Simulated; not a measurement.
# GdScSi (I4/mmm): Eu in place of Gd, part 3 of 4

What happens around Eu in place of Gd in GdScSi (I4/mmm)? The defect sits in a supercell of 24 host atoms, whose cell is held.

DFT PBEsol, scalar-relativistic, plane waves, PAW. Earlier steps stand in the parts before.

### Step 4. Charge 0, atoms relaxed

start.run holds the state that an earlier run reached from these same starting moments.

Contents of input.yaml:

```yaml
crystal:
  lattice:
    - [-2.0829848802, 2.0829848802, 7.7258901385]
    - [0.0, -8.3319395208, 0.0]
    - [8.3319395208, 0.0, 0.0]
  atoms:
    - { symbol: Eu, position: [0.3507002929, 0.3342073886, 0.3363803811], spin: 6.0 }
    - { symbol: Gd, position: [0.3559631764, 0.3389907941, 0.8389907941], spin: 7.91 }
    - { symbol: Gd, position: [0.3559631764, 0.8389907941, 0.3389907941], spin: 7.91 }
    - { symbol: Gd, position: [0.3559631764, 0.8389907941, 0.8389907941], spin: 7.91 }
    - { symbol: Gd, position: [0.6440368236, 0.1610092059, 0.1610092059], spin: 7.91 }
    - { symbol: Gd, position: [0.6440368236, 0.1610092059, 0.6610092059], spin: 7.91 }
    - { symbol: Gd, position: [0.6440368236, 0.6610092059, 0.1610092059], spin: 7.91 }
    - { symbol: Gd, position: [0.6440368236, 0.6610092059, 0.6610092059], spin: 7.91 }
    - { symbol: Sc, position: [0.0029137121, 0.5020732358, 0.244235679], spin: 0.14 }
    - { symbol: Sc, position: [0.0, 0.5, 0.75], spin: 0.14 }
    - { symbol: Sc, position: [0.0015846399, 0.0010015383, 0.2526644968], spin: 0.14 }
    - { symbol: Sc, position: [0.0, 0.0, 0.75], spin: 0.14 }
    - { symbol: Sc, position: [0.0018102327, 0.250806926, -0.0091948422], spin: 0.14 }
    - { symbol: Sc, position: [0.0028291757, 0.2458328585, 0.5009006497], spin: 0.14 }
    - { symbol: Sc, position: [0.0, 0.75, 0.0], spin: 0.14 }
    - { symbol: Sc, position: [0.0, 0.75, 0.5], spin: 0.14 }
    - { symbol: Si, position: [0.7504566344, 0.437399143, 0.4423147937] }
    - { symbol: Si, position: [0.7493195901, 0.4373298975, 0.9373298975] }
    - { symbol: Si, position: [0.7493195901, 0.9373298975, 0.4373298975] }
    - { symbol: Si, position: [0.7493195901, 0.9373298975, 0.9373298975] }
    - { symbol: Si, position: [0.2539624993, 0.0610328886, 0.0602037192] }
    - { symbol: Si, position: [0.2527223611, 0.0609403263, 0.5684794811] }
    - { symbol: Si, position: [0.2507825743, 0.5660786027, 0.0600972758] }
    - { symbol: Si, position: [0.2476493741, 0.5649364578, 0.5580531494] }
basis:
  ecutwfc: 420
  xc_grid: 2
kpoints:
  mp_grid: { grid: [3, 3, 3], shift: [0.0, 0.0, 0.0] }
hamiltonian:
  xc: pbesol
scf:
  occupations: { method: gaussian, width: 0.05 }
  lower_state_search: "off"
output:
  forces: true
  stress: false
  eigenvalues: true
  populations: true
  hubbard: { sites: [{ species: Eu, l: f }] }
  write_density: true
  write_potential: true
  elf: true
  volumetric_format: npy
magnetization:
  spin_polarized: true
relax:
  adjacent_minimum: "off"
  f_tol: 0.03
  max_steps: 40
checkpoint:
  read: start.run
  write: ck
  compress: false
  write_wavefunctions: false
  write_every: 100000
```

Launch:

```
dft run input.yaml --threads 8 --pin off --max-ram 14336MiB --backend cpu --events-out ev --progress --plain --runs-dir out
```

What it wrote, cut to the lines that bear on the results:

```text
Warning: RAYON_NUM_THREADS=8 ignored (pool sized by the plan → 8); use --threads N
Eu: projections on atomic orbitals take those of the free atom [Kr 4d10] 4f7 5s2 5p6 5d0 6s2, of charge +0.00 (hamiltonian.pseudopotentials.projection_atoms); the dataset's partial waves leave at most 1.0e-3 of an orbital's norm unspanned inside its sphere
[...]
relax step   1: F+E_penalty+E_count = -95139.34392820 eV  Δ(F+E_penalty+E_count) = +0.000e0 eV  max|allowed force component| = 4.252e-1 eV/Å  Δτ_max = 0.0000 Å  (18 SCF iters, accepted)
[...]
spin=Collinear: Kerker preconditioning applied to the charge; magnetization (m = ρ↑ − ρ↓) channel mixes plain (no charge-response kernel on spin).
[...]
SCF iter   6: F=—  HF=-95139.352996 eV  |F-HF|=—  |Δ(HF+E_count)|=   2.41e-2  Δρ=9.12e-4 (↑9.12e-4 ↓5.30e-4)  dr2=9.62e-3  dr2_m=9.61e-4  M=62.034 μB ∫|m|=62.956 μB  β_m=0.63  ethr=1.59e-4  ⟨swp⟩=2.0  Hψ=6671  notcnv=0  defer=746
```

### Step 5. The log goes on: Eu_Gd, charge +0, atoms relaxed at the host's cell

Output, continued, cut to the lines that bear on the results:

```text
SCF iter   7: F=—  HF=-95139.350765 eV  |F-HF|=—  |Δ(HF+E_count)|=   2.23e-3  Δρ=4.99e-4 (↑4.99e-4 ↓9.93e-5)  dr2=1.31e-3  dr2_m=3.26e-4  M=62.033 μB ∫|m|=62.955 μB  β_m=0.82  ethr=3.66e-6  ⟨swp⟩=2.3  Hψ=8505  notcnv=0  defer=746
[...]
relax step   2: F+E_penalty+E_count = -95139.35075531 eV  Δ(F+E_penalty+E_count) = -6.827e-3 eV  max|allowed force component| = 5.530e-1 eV/Å  Δτ_max = 0.1504 Å  (12 SCF iters, dr2 threshold 1.13e-5 eV, accepted)
[...]
  atom   2  Gd     0.00011505     0.00017193     0.00264296
  atom   3  Gd     0.00119685     0.00108006     0.00068843
  atom   4  Gd    -0.00017882     0.00085969     0.00222719
  atom   5  Gd     0.00011865    -0.00012080    -0.00748953
  atom   6  Gd     0.00023914     0.00400136    -0.00321030
  atom   7  Gd    -0.00276061    -0.00066095    -0.00148352
  atom   8  Gd     0.00503674    -0.00484651    -0.00076983
[...]
--- Band table (eV; the first three rows and the last of 28) ---
[...]
```

(Continued in part 4 of 4.)

Wall times, where recorded: PBEsol single point (2 runs, 24 atoms), 8.8 to 41 s each; PBEsol cell relaxation (6 atoms), 69 s; PBEsol relaxation (24 atoms), 4.1 min. They ran on 8 threads of Intel Xeon Platinum 8259CL (Skylake/Cascade Lake). This isn't a like-for-like benchmark. The machines were shared, and the program was a development build.
